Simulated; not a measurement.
# Ta2C: a frozen normal mode, part 2 of 2

This session takes Ta2C and sets out to trace the energy along mode 7.

DFT PBEsol, scalar-relativistic, plane waves, PAW. Earlier steps stand in the parts before.

### 8 Point x = 0.175 Å

Contents of input.yaml:

```yaml
crystal:
  lattice:
    - [-3.0953007044, 0.0, 0.0]
    - [0.0, 0.0, -4.9210802796]
    - [0.0, -5.3612180848, 0.0]
  atoms:
    - { symbol: Ta, position: [0.462384062, 0.7208030675, 0.1634829666] }
    - { symbol: Ta, position: [0.037615938, 0.7734445457, 0.6698503668] }
    - { symbol: Ta, position: [0.037615938, 0.2265554543, 0.3301496332] }
    - { symbol: Ta, position: [0.462384062, 0.2791969325, 0.8365170334] }
    - { symbol: C, position: [-0.0215079051, 0.0, 0.0] }
    - { symbol: C, position: [0.5215079051, 0.0, 0.5] }
basis:
  ecutwfc: 420
kpoints:
  mp_grid: { grid: [16, 10, 10] }
hamiltonian:
  xc: pbesol
scf:
  occupations: { method: gaussian, width: 0.15 }
output:
  forces: true
  stress: true
  eigenvalues: true
```

Started as:

```console
> dft run input.yaml --threads 2 --pin off --max-ram 5120MiB --backend cpu --events-out ev --progress --plain --runs-dir out
```

The program printed, cut to the lines that bear on the results:

```text
Warning: RAYON_NUM_THREADS=2 ignored (pool sized by the plan → 2); use --threads N
[...]
Pseudopotentials: kind: paw
Pseudopotential: Ta, paw, valence charge 13, recommended cutoff 420 eV (normal), Ta.paw
Pseudopotential: C, paw, valence charge 4, recommended cutoff 420 eV (normal), C.paw
Functional definition: PBEsol
[...]
Crystal: 6 atoms, lattice volume = 81.663 Å³
Basis set: ecut = 420 eV, 1603 PW (Γ), exchange–correlation on 48×72×72 points (8 copies of the dense FFT grid, shifted against one another)
Bands: 36, of which v1, the nominal top of the filled ones, is band 30 counted from 1 (29 counted from 0)
Symmetry: 2 space group operations
Space group: P2 (ITA 3), of the structure as read, at distance tolerance 4.3e-5 Å
k-points: 468 of 1600 (time reversal used)
[...]
SCF iter   1: F=—  HF=-39722.432982 eV  |F-HF|=—  |Δ(HF+E_count)|=         —  Δρ=5.68e-3  dr2=1.86e-2  ethr=1.77e-3  ⟨swp⟩=4.8  Hψ=65618  notcnv=0
[...]
SCF iter   7: F=-39722.428273 eV  HF=-39722.428273 eV  |F-HF|=5.25e-9  |Δ(HF+E_count)|=   2.29e-8  Δρ=2.08e-6  dr2=6.74e-9  ethr=1.67e-10  ⟨swp⟩=8.6  Hψ=61397  notcnv=0
[...]
SCF converged after 7 iterations
Free energy (F): -39722.428273 eV
[...]
E sigma→0 (E₀):  -39722.419404 eV
Entropy (-TS):   -0.017739 eV (-2.957 meV/atom)
Fermi energy:    18.579851 eV
[...]
--- Forces (eV/Å), atoms counted from 1 ---
  atom   1  Ta    -1.59647729    -0.28456604    -1.79139945
  atom   2  Ta     1.88763501     0.08894174     2.14268278
  atom   3  Ta     1.88763501    -0.08894174    -2.14268278
  atom   4  Ta    -1.59647729     0.28456604     1.79139945
  atom   5  C     -0.25123375     0.00000000     0.00000000
  atom   6  C     -0.33109324     0.00000000     0.00000000
[...]
--- Stress (GPa, compression-positive) ---
        2.254562       0.000000       0.000000
        0.000000       6.636436       0.603559
        0.000000       0.603559       4.974193
  P = ⅓ Tr σ = 4.6217 GPa (46.217 kbar)
--- Band table (eV; the first three rows and the last of 468) ---
[...]
```

Run time: 14 s. Hardware: 2 threads of AMD EPYC 9R45 (Zen 5), shared host; peak memory 1.2 GiB.

### 9 At x = 0.125 Å

Contents of input.yaml:

```yaml
crystal:
  lattice:
    - [-3.0953007044, 0.0, 0.0]
    - [0.0, 0.0, -4.9210802796]
    - [0.0, -5.3612180848, 0.0]
  atoms:
    - { symbol: Ta, position: [0.4731314729, 0.7283232787, 0.1643925952] }
    - { symbol: Ta, position: [0.0268685271, 0.7659243345, 0.6689407382] }
    - { symbol: Ta, position: [0.0268685271, 0.2340756655, 0.3310592618] }
    - { symbol: Ta, position: [0.4731314729, 0.2716767213, 0.8356074048] }
    - { symbol: C, position: [-0.0153627894, 0.0, 0.0] }
    - { symbol: C, position: [0.5153627894, 0.0, 0.5] }
basis:
  ecutwfc: 420
kpoints:
  mp_grid: { grid: [16, 10, 10] }
hamiltonian:
  xc: pbesol
scf:
  occupations: { method: gaussian, width: 0.15 }
output:
  forces: true
  stress: true
  eigenvalues: true
```

Started as:

```console
> dft run input.yaml --threads 2 --pin off --max-ram 5120MiB --backend cpu --events-out ev --progress --plain --runs-dir out
```

The program printed, cut to the lines that bear on the results:

```text
[...]
SCF converged after 7 iterations
Free energy (F): -39722.880867 eV
[...]
E sigma→0 (E₀):  -39722.872587 eV
Entropy (-TS):   -0.016560 eV (-2.760 meV/atom)
Fermi energy:    18.579041 eV
[...]
--- Forces (eV/Å), atoms counted from 1 ---
  atom   1  Ta    -1.18200902    -0.20492522    -1.30591476
  atom   2  Ta     1.33486344     0.11245924     1.50827830
  atom   3  Ta     1.33486344    -0.11245924    -1.50827830
  atom   4  Ta    -1.18200902     0.20492522     1.30591476
  atom   5  C     -0.16251458     0.00000000     0.00000000
  atom   6  C     -0.14320300     0.00000000     0.00000000
[...]
--- Stress (GPa, compression-positive) ---
        1.177013       0.000000       0.000000
        0.000000       3.369149       0.322973
        0.000000       0.322974       2.611799
  P = ⅓ Tr σ = 2.3860 GPa (23.860 kbar)
--- Band table (eV; the first three rows and the last of 468) ---
[...]
```

Run time: 14 s. Hardware: 2 threads of AMD EPYC 9R45 (Zen 5), shared host; peak memory 1.2 GiB.

### 10 x = 0.075 Å

Contents of input.yaml:

```yaml
crystal:
  lattice:
    - [-3.0953007044, 0.0, 0.0]
    - [0.0, 0.0, -4.9210802796]
    - [0.0, -5.3612180848, 0.0]
  atoms:
    - { symbol: Ta, position: [0.4838788837, 0.7358434898, 0.1653022238] }
    - { symbol: Ta, position: [0.0161211163, 0.7584041234, 0.6680311096] }
    - { symbol: Ta, position: [0.0161211163, 0.2415958766, 0.3319688904] }
    - { symbol: Ta, position: [0.4838788837, 0.2641565102, 0.8346977762] }
    - { symbol: C, position: [-0.0092176736, 0.0, 0.0] }
    - { symbol: C, position: [0.5092176736, 0.0, 0.5] }
basis:
  ecutwfc: 420
kpoints:
  mp_grid: { grid: [16, 10, 10] }
hamiltonian:
  xc: pbesol
scf:
  occupations: { method: gaussian, width: 0.15 }
output:
  forces: true
  stress: true
  eigenvalues: true
```

Started as:

```console
> dft run input.yaml --threads 2 --pin off --max-ram 5120MiB --backend cpu --events-out ev --progress --plain --runs-dir out
```

The program printed, cut to the lines that bear on the results:

```text
Warning: RAYON_NUM_THREADS=2 ignored (pool sized by the plan → 2); use --threads N
[...]
Pseudopotentials: kind: paw
Pseudopotential: Ta, paw, valence charge 13, recommended cutoff 420 eV (normal), Ta.paw
Pseudopotential: C, paw, valence charge 4, recommended cutoff 420 eV (normal), C.paw
Functional definition: PBEsol
[...]
Crystal: 6 atoms, lattice volume = 81.663 Å³
Basis set: ecut = 420 eV, 1603 PW (Γ), exchange–correlation on 48×72×72 points (8 copies of the dense FFT grid, shifted against one another)
Bands: 36, of which v1, the nominal top of the filled ones, is band 30 counted from 1 (29 counted from 0)
Symmetry: 2 space group operations
Space group: P2 (ITA 3), of the structure as read, at distance tolerance 4.3e-5 Å
k-points: 468 of 1600 (time reversal used)
[...]
SCF iter   1: F=—  HF=-39723.190455 eV  |F-HF|=—  |Δ(HF+E_count)|=         —  Δρ=5.58e-3  dr2=1.77e-2  ethr=1.77e-3  ⟨swp⟩=4.8  Hψ=65256  notcnv=0
[...]
SCF iter   6: F=-39723.185316 eV  HF=-39723.185316 eV  |F-HF|=5.11e-8  |Δ(HF+E_count)|=   2.52e-7  Δρ=8.11e-6  dr2=7.90e-8  ethr=1.67e-10  ⟨swp⟩=9.3  Hψ=75724  notcnv=0
[...]
SCF converged after 6 iterations
Free energy (F): -39723.185316 eV
[...]
E sigma→0 (E₀):  -39723.177800 eV
Entropy (-TS):   -0.015032 eV (-2.505 meV/atom)
Fermi energy:    18.578132 eV
[...]
--- Forces (eV/Å), atoms counted from 1 ---
  atom   1  Ta    -0.73164971    -0.12440665    -0.79959169
  atom   2  Ta     0.78775170     0.08701447     0.89203090
  atom   3  Ta     0.78775170    -0.08701447    -0.89203090
  atom   4  Ta    -0.73164971     0.12440665     0.79959169
  atom   5  C     -0.07715698     0.00000000     0.00000000
  atom   6  C     -0.03503228     0.00000000     0.00000000
[...]
--- Stress (GPa, compression-positive) ---
        0.408379       0.000000       0.000000
        0.000000       1.175273       0.122460
        0.000000       0.122460       1.013439
  P = ⅓ Tr σ = 0.8657 GPa (8.657 kbar)
--- Band table (eV; the first three rows and the last of 468) ---
[...]
```

Run time: 13 s. Hardware: 2 threads of AMD EPYC 9R45 (Zen 5), shared host; peak memory 1.2 GiB.

### 11 x = 0.025 Å

Contents of input.yaml:

```yaml
crystal:
  lattice:
    - [-3.0953007044, 0.0, 0.0]
    - [0.0, 0.0, -4.9210802796]
    - [0.0, -5.3612180848, 0.0]
  atoms:
    - { symbol: Ta, position: [0.4946262946, 0.743363701, 0.1662118524] }
    - { symbol: Ta, position: [0.0053737054, 0.7508839122, 0.667121481] }
    - { symbol: Ta, position: [0.0053737054, 0.2491160878, 0.332878519] }
    - { symbol: Ta, position: [0.4946262946, 0.256636299, 0.8337881476] }
    - { symbol: C, position: [-0.0030725579, 0.0, 0.0] }
    - { symbol: C, position: [0.5030725579, 0.0, 0.5] }
basis:
  ecutwfc: 420
kpoints:
  mp_grid: { grid: [16, 10, 10] }
hamiltonian:
  xc: pbesol
scf:
  occupations: { method: gaussian, width: 0.15 }
output:
  forces: true
  stress: true
  eigenvalues: true
```

Started as:

```console
> dft run input.yaml --threads 2 --pin off --max-ram 5120MiB --backend cpu --events-out ev --progress --plain --runs-dir out
```

The program printed, cut to the lines that bear on the results:

```text
Warning: RAYON_NUM_THREADS=2 ignored (pool sized by the plan → 2); use --threads N
[...]
Pseudopotentials: kind: paw
Pseudopotential: Ta, paw, valence charge 13, recommended cutoff 420 eV (normal), Ta.paw
Pseudopotential: C, paw, valence charge 4, recommended cutoff 420 eV (normal), C.paw
Functional definition: PBEsol
[...]
Crystal: 6 atoms, lattice volume = 81.663 Å³
Basis set: ecut = 420 eV, 1603 PW (Γ), exchange–correlation on 48×72×72 points (8 copies of the dense FFT grid, shifted against one another)
Bands: 36, of which v1, the nominal top of the filled ones, is band 30 counted from 1 (29 counted from 0)
Symmetry: 2 space group operations
Space group: P2 (ITA 3), of the structure as read, at distance tolerance 4.3e-5 Å
k-points: 468 of 1600 (time reversal used)
[...]
SCF iter   1: F=—  HF=-39723.343714 eV  |F-HF|=—  |Δ(HF+E_count)|=         —  Δρ=5.58e-3  dr2=1.79e-2  ethr=1.77e-3  ⟨swp⟩=4.8  Hψ=65113  notcnv=0
[...]
SCF iter   6: F=-39723.338364 eV  HF=-39723.338364 eV  |F-HF|=2.31e-8  |Δ(HF+E_count)|=   1.87e-7  Δρ=6.72e-6  dr2=4.36e-8  ethr=1.67e-10  ⟨swp⟩=9.1  Hψ=74775  notcnv=0
[...]
SCF converged after 6 iterations
Free energy (F): -39723.338364 eV
[...]
E sigma→0 (E₀):  -39723.331335 eV
Entropy (-TS):   -0.014058 eV (-2.343 meV/atom)
Fermi energy:    18.575700 eV
[...]
--- Forces (eV/Å), atoms counted from 1 ---
  atom   1  Ta    -0.25075555    -0.04257992    -0.26574189
  atom   2  Ta     0.25704992     0.03143445     0.29878385
  atom   3  Ta     0.25704992    -0.03143445    -0.29878385
  atom   4  Ta    -0.25075555     0.04257992     0.26574189
  atom   5  C     -0.01577024     0.00000000     0.00000000
  atom   6  C      0.00318392     0.00000000     0.00000000
[...]
--- Stress (GPa, compression-positive) ---
        0.002325       0.000000       0.000000
        0.000000       0.089225       0.014950
        0.000000       0.014949       0.203959
  P = ⅓ Tr σ = 0.0985 GPa (0.985 kbar)
--- Band table (eV; the first three rows and the last of 468) ---
[...]
```

Run time: 13 s. Hardware: 2 threads of AMD EPYC 9R45 (Zen 5), shared host; peak memory 1.2 GiB.

### 12 The scan collected

The scan, with free energies counted from the undisturbed cell:

| x (Å) | ΔE (meV/cell) | force along the mode (eV/Å) | pressure (GPa) |
| --- | --- | --- | --- |
| -0.200 | 1209.6 | 11.917 | 6.0 |
| -0.100 | 305.7 | 6.092 | 1.5 |
| 0.000 | 0.0 | 0.000 | 0.0 |
| 0.025 | 19.2 | -1.533 | 0.1 |
| 0.050 | 76.6 | -3.062 | 0.4 |
| 0.075 | 172.2 | -4.583 | 0.9 |
| 0.125 | 476.7 | -7.584 | 2.4 |
| 0.150 | 684.7 | -9.056 | 3.4 |
| 0.175 | 929.3 | -10.502 | 4.6 |

Not run, since symmetry makes them alike: 0.200 repeats -0.200, -0.150 repeats 0.150, 0.100 repeats -0.100, -0.050 repeats 0.050. Energy, pressure and gap are the same there.

### 13 Results

What follows sums up all 2 parts.

```
                                          quantity     value
                   harmonic wavenumber of the mode  151 cm⁻¹
the same from the force at an amplitude of 0.025 Å  151 cm⁻¹
```

**Reading.** The force at the smallest amplitude gives 151 cm⁻¹ against 151 cm⁻¹ from the phonon run, so the curve is close to a parabola there. The undisturbed cell stays the lowest of the sampled points. Spin-orbit coupling is left out for Ta.
